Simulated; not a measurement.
# BaSn: a trial structure relaxed, part 2 of 2

Aim: relax a trial structure of BaSn and see where it ends.

DFT PBE, scalar-relativistic, plane waves, PAW.

### 4 Relaxation on the finer mesh

The end of the coarse run is made exact in the group found at a tolerance of 0.06 Å and reduced to its primitive cell.

input.yaml

```yaml
crystal:
  lattice:
    - [4.2779146212, 0.0, 0.0]
    - [-2.1389573106, 3.7047827372, 0.0]
    - [0.0, 0.0, 10.6303592274]
  atoms:
    - { symbol: Ba, position: [0.0, 0.0, 0.5] }
    - { symbol: Ba, position: [0.0, 0.0, 0.0] }
    - { symbol: Sn, position: [0.3333333333, 0.6666666667, 0.25] }
    - { symbol: Sn, position: [0.6666666667, 0.3333333333, 0.75] }
basis:
  ecutwfc: 420
kpoints:
  mp_grid: { grid: [12, 12, 6] }
hamiltonian:
  xc: pbe
scf:
  occupations: { method: gaussian, width: 0.1 }
output:
  forces: true
  stress: true
  eigenvalues: true
  write_density: true
  write_potential: true
  elf: true
  volumetric_format: npy
relax:
  adjacent_minimum: "off"
  f_tol: 0.01
  max_steps: 80
  cell: { stress_tol: 0.05 }
```

The run is started by

```sh
$ dft run input.yaml --threads 1 --pin off --max-ram 2048MiB --backend cpu --events-out ev --progress --plain --runs-dir out
```

What it wrote, shortened:

```text
Warning: RAYON_NUM_THREADS=1 ignored (pool sized by the plan → 1); use --threads N
[...]
Pseudopotentials: kind: paw
Pseudopotential: Ba, paw, valence charge 10, recommended cutoff 420 eV (normal), Ba.paw
Pseudopotential: Sn, paw, valence charge 14, recommended cutoff 420 eV (normal), Sn.paw
Functional definition: PBE
[...]
Crystal: 4 atoms, lattice volume = 168.478 Å³
Basis set: ecut = 420 eV, 3281 PW (Γ), exchange–correlation on 60×60×144 points (8 copies of the dense FFT grid, shifted against one another)
Bands: 29, of which v1, the nominal top of the filled ones, is band 24 counted from 1 (23 counted from 0)
Symmetry: 24 space group operations
Space group: P63/mmc (ITA 194), of the structure as read, at distance tolerance 5.5e-5 Å
k-points: 76 of 864
[...]
SCF iter   1: F=—  HF=-23948.765371 eV  |F-HF|=—  |Δ(HF+E_count)|=         —  Δρ=1.54e-3  dr2=1.71e-2  ethr=1.77e-3  ⟨swp⟩=9.8  Hψ=12120  notcnv=0
[...]
  atom   4  Sn    -0.00000000     0.00000000     0.00000000
[...]
--- Stress (GPa, compression-positive) ---
       -0.009355       0.000000       0.000000
        0.000000      -0.009355       0.000000
        0.000000       0.000000       0.043491
  P = ⅓ Tr σ = 0.0083 GPa (0.083 kbar)
--- Band table (eV; the first three rows and the last of 76) ---
[...]
--- Relaxed structure (2 steps of the walk, 2 accepted, 1 SCFs on fresh bases) ---
  F+E_penalty+E_count = -23948.76265708 eV   max|allowed force component| = 1.561e-17 eV/Å   (the final SCF, on the basis selected at the relaxed cell)
  cell:  # Å, volume = 169.7230 Å³
    - [4.279285123466656, 0.0, 0.0]
    - [-2.139642561733328, 3.7059696269589533, 0.0]
    - [0.0, 0.0, 10.702065296625692]
  atoms:
    - { symbol: Ba, position: [1.7209865763129708e-35, 3.4419731526259416e-35, 0.5] }
    - { symbol: Ba, position: [1.7277554517360305e-35, 3.455510903472061e-35, -5.897545953316665e-38] }
    - { symbol: Sn, position: [0.33333333333333337, 0.6666666666666667, 0.25] }
    - { symbol: Sn, position: [0.6666666666666667, 0.33333333333333337, 0.7500000000000001] }
```

It took 42 s on 1 thread of Intel Xeon 6975P-C (Granite Rapids), shared host; peak memory 0.79 GiB.

Relaxation path:

```
step  E - E(step 1) (eV/cell)  largest force component (eV/Å)  pressure (GPa)  volume (Å³)
   1                   0.0000                          0.0000            0.25       168.48
   2                  -0.0019                          0.0000            0.01       169.72
   3                  -0.0019                          0.0000            0.01       169.72
```

Step 1 is the start. Step 3 repeats the geometry before it on a plane-wave basis chosen anew for that cell, so its energy need not be comparable with the rows above.

|  | before | after | change |
| --- | --- | --- | --- |
| a (Å) | 4.278 | 4.279 | 0.0 % |
| b (Å) | 4.278 | 4.279 | 0.0 % |
| c (Å) | 10.630 | 10.702 | +0.7 % |
| volume (Å³/atom) | 42.12 | 42.43 | +0.7 % |
| shortest distance (Å) | 3.628 | 3.642 | +0.4 % |
| space group (0.01 Å) | P6_3/mmc | P6_3/mmc | same |

The run keeps the 24 symmetry operations of the start, so it could not have lowered the symmetry.

Density in a lattice plane of the grid's cell (edges 4.28 and 10.70 Å, at 0.000 of the third edge), which holds Ba.

Ten even steps from ' ' (0.03 e/Å³) to '@' (1.34 e/Å³):
```
@@@@++..      ..++@@
==--..          ..--
                    
          ..        
        ......      
          ..        
                    
==--..          ..--
@@@@++..      ..++@@
..##%%..      ..%%##
@@@@++..      ..++@@
==--..          ..--
                    
          ..        
        ......      
          ..        
                    
==--..          ..--
@@@@++..      ..++@@
..##%%..      ..%%##
```
Columns run along the first of these edges and rows up along the second, over one cell in 10 and 20 even steps from the bottom left corner. Atoms in the plane (fractional): Ba at (0.00, 0.50), Ba at (0.00, 1.00).

ELF in the same plane.

Ten even steps from ' ' (0.04) to '@' (0.87):
```
**@@@@--      --@@@@
%%##--  ::==::  --##
      ::++**++::    
....::==========::..
::::--==------==--::
....::==========::..
      ::++**++::    
%%##--  ::==::  --##
**@@@@--      --@@@@
  ::@@**      **@@::
**@@@@--      --@@@@
%%##--  ::==::  --##
      ::++**++::    
....::==========::..
::::--==------==--::
....::==========::..
      ::++**++::    
%%##--  ::==::  --##
**@@@@--      --@@@@
  ::@@**      **@@::
```
Columns run along the first of these edges and rows up along the second, over one cell in 10 and 20 even steps from the bottom left corner. Atoms in the plane (fractional): Ba at (0.00, 0.50), Ba at (0.00, 1.00).

Both are smooth fields of the valence electrons: close to the nuclei they are not physical.

Maxima of ELF outside the ion cores: 0.81 beside Sn, off the lines to its neighbours, 1.7 Å from Sn.

### 5 Changing settings: accuracy low, ecutwfc left out

input.yaml

```yaml
crystal:
  lattice:
    - [4.2792851235, 0.0, 0.0]
    - [-2.1396425617, 3.705969627, 0.0]
    - [0.0, 0.0, 10.7020652966]
  atoms:
    - { symbol: Ba, position: [0.0, 0.0, 0.5] }
    - { symbol: Ba, position: [0.0, 0.0, 0.0] }
    - { symbol: Sn, position: [0.3333333333, 0.6666666667, 0.25] }
    - { symbol: Sn, position: [0.6666666667, 0.3333333333, 0.75] }
kpoints:
  mp_grid: { grid: [12, 12, 6] }
hamiltonian:
  xc: pbe
scf:
  occupations: { method: gaussian, width: 0.1 }
output:
  forces: true
  eigenvalues: true
  stress: true
accuracy: low
```

The run is started by

```sh
$ dft run input.yaml --threads 1 --pin off --max-ram 2048MiB --backend cpu --events-out ev --progress --plain --runs-dir out
```

What it wrote, shortened:

```text
Warning: RAYON_NUM_THREADS=1 ignored (pool sized by the plan → 1); use --threads N
[...]
Pseudopotentials: kind: paw
Pseudopotential: Ba, paw, valence charge 10, recommended cutoff 420 eV (normal), Ba.paw
Pseudopotential: Sn, paw, valence charge 14, recommended cutoff 420 eV (normal), Sn.paw
Functional definition: PBE
[...]
Crystal: 4 atoms, lattice volume = 169.723 Å³
Basis set: ecut = 420 eV, 3305 PW (Γ), exchange–correlation on 60×60×144 points (8 copies of the dense FFT grid, shifted against one another)
Bands: 29, of which v1, the nominal top of the filled ones, is band 24 counted from 1 (23 counted from 0)
Symmetry: 24 space group operations
Space group: P63/mmc (ITA 194), of the structure as read, at distance tolerance 5.5e-5 Å
k-points: 76 of 864
[...]
SCF iter   1: F=—  HF=-23948.767622 eV  |F-HF|=—  |Δ(HF+E_count)|=         —  Δρ=1.55e-3  dr2=1.79e-2  ethr=1.77e-3  ⟨swp⟩=10.0  Hψ=12169  notcnv=0
[...]
SCF iter   8: F=-23948.762657 eV  HF=-23948.762657 eV  |F-HF|=2.83e-9  |Δ(HF+E_count)|=   3.16e-7  Δρ=1.71e-6  dr2=3.75e-9  ethr=2.08e-10  ⟨swp⟩=9.6  Hψ=11866  notcnv=0
[...]
SCF converged after 8 iterations
Free energy (F): -23948.762657 eV
[...]
E sigma→0 (E₀):  -23948.751787 eV
Entropy (-TS):   -0.021739 eV (-5.435 meV/atom)
Fermi energy:    7.367950 eV
[...]
--- Forces (eV/Å), atoms counted from 1 ---
  atom   1  Ba    -0.00000000     0.00000000     0.00000000
  atom   2  Ba     0.00000000     0.00000000     0.00000000
  atom   3  Sn    -0.00000000     0.00000000    -0.00000000
  atom   4  Sn     0.00000000    -0.00000000     0.00000000
[...]
--- Stress (GPa, compression-positive) ---
       -0.009342       0.000000      -0.000000
        0.000000      -0.009342       0.000000
       -0.000000       0.000000       0.043513
  P = ⅓ Tr σ = 0.0083 GPa (0.083 kbar)
--- Band table (eV; the first three rows and the last of 76) ---
[...]
```

It took 12 s on 1 thread of Intel Xeon 6975P-C (Granite Rapids), shared host; peak memory 0.74 GiB.

| run | ending | energy change | pressure (GPa) | gap (eV) | force (eV/Å) | cycles | time |
| --- | --- | --- | --- | --- | --- | --- | --- |
| step 4 | converged | 0 | 0.0 | 0.00 | 0.00 | - | 42 s |
| variant | converged | 0.0 meV/atom | 0.0 | 0.00 | 0.00 | 8 | 12 s |

The changed input (accuracy level) leaves the energy the same to the digits printed.

### 6 Summary of results

What follows sums up all 2 parts. Changes of volume or cell count from the first structure of part 1.

```
                              quantity                                                                        value
symmetry at the end (tolerance 0.05 Å)                                               space group P6_3/mmc (No. 194)
                     conventional cell  a = 4.279 Å, b = 4.279 Å, c = 10.702 Å, α = 90.00°, β = 90.00°, γ = 120.00°
                                volume                                                                42.43 Å³/atom
     energy over the elements, grey Sn                                                                -0.31 eV/atom
                       gap on the mesh                                                                 none (metal)
```

**Reading.** The space group P6_3/mmc (No. 194) is kept, and the volume per atom grows by 34.6 % from the first guess. A negative formation energy is needed for stability but isn't enough; other structures and compounds were not set against it here. No finished test with a distortion of lower symmetry is shown, so the end may be a saddle point.
